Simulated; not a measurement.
**Excited configurations of Sr**

How tightly is the outer electron of Sr held in higher orbitals? Ground state, ion and excited configurations are run in turn.

Program: a radial shooting solver on a logarithmic mesh, Libxc functionals. Level of theory: scalar-relativistic Kohn-Sham, BLYP, spin-unpolarised, spherical densities, finite nucleus. These are calculated values, not measurements, unless marked.

1 further run of the same task is left out (it didn't finish).

## 1. What is computed

```
element            : strontium (Z = 38)
charge             : 0
electrons          : 38
configuration      : [Kr] 5s2
nuclear rms radius : 4.224 fm
```

The outer shells:

Sr
```
[Kr] core
5s [↑↓]
```

## 2. Ground configuration: [Kr] 5s2

Input:

```text
Z 38
configuration [Kr] 5s2
relativity scalar-relativistic
functional b88,lyp
spin unpolarised
nucleus finite rms 4.224 fm
c 137.035999084
```

## 3. The ion: [Kr] 5s1

Input: that of step 2 with these lines changed.

```diff
@@ -1,3 +1,3 @@
 Z 38
-configuration [Kr] 5s2
+configuration [Kr] 5s1
 relativity scalar-relativistic
```

## 4. Outer electron in 4d: [Kr] 5s1 4d1

Input: that of step 3 with these lines changed.

```diff
@@ -1,3 +1,3 @@
 Z 38
-configuration [Kr] 5s1
+configuration [Kr] 5s1 4d1
 relativity scalar-relativistic
```

## 5. Outer electron in 5p: [Kr] 5s1 5p1

Input: that of step 4 with these lines changed.

```diff
@@ -1,3 +1,3 @@
 Z 38
-configuration [Kr] 5s1 4d1
+configuration [Kr] 5s1 5p1
 relativity scalar-relativistic
```

## 6. Outer electron in 5d: [Kr] 5s1 5d1

Input: that of step 5 with these lines changed.

```diff
@@ -1,3 +1,3 @@
 Z 38
-configuration [Kr] 5s1 5p1
+configuration [Kr] 5s1 5d1
 relativity scalar-relativistic
```

## 7. Outer electron in 6p: [Kr] 5s1 6p1

Input: that of step 6 with these lines changed.

```diff
@@ -1,3 +1,3 @@
 Z 38
-configuration [Kr] 5s1 5d1
+configuration [Kr] 5s1 6p1
 relativity scalar-relativistic
```

## 8. Outer electron in 7d: [Kr] 5s1 7d1

Input: that of step 7 with these lines changed.

```diff
@@ -1,3 +1,3 @@
 Z 38
-configuration [Kr] 5s1 6p1
+configuration [Kr] 5s1 7d1
 relativity scalar-relativistic
```

Before running it: what results should come out? Wanted: for each run, outer orbital; excitation; binding; n*; quantum defect; <r>.

The runs gave:

```tsv
outer orbital	excitation (eV)	binding (eV)	n*	quantum defect	<r> (bohr)
4d	2.345	3.464	1.982	2.018	4.107
5p	2.355	3.454	1.985	3.015	5.741
5d	4.439	1.370	3.152	1.848	11.88
6p	4.271	1.538	2.975	3.025	12.94
7d	5.144	0.664	4.525	2.475	31.61
```

In words: Binding is E(ion) − E, and n* = 1/√(2·binding) in atomic units. The Δ-SCF energy to the ion that was run is 5.809 eV (NIST's first ionisation energy, to the ion's ground state: 5.695 eV, measured). Mean quantum defects: d 2.11, p 3.02. They fall with l, since high-l orbitals stay out of the core. Self-interaction in the functional shifts them, so they are the method's values and not measured ones. Spin polarisation and multiplet splitting are left out, so open shells lie too high by an amount that depends on their filling.

**Sources of the measured values.**

From NIST: ionisation energy of Sr 5.69487 eV.

Timing: 7 timed runs behind this took 0.07 to 0.21 s of wall time each (median 0.09 s), on one thread (processor not recorded).
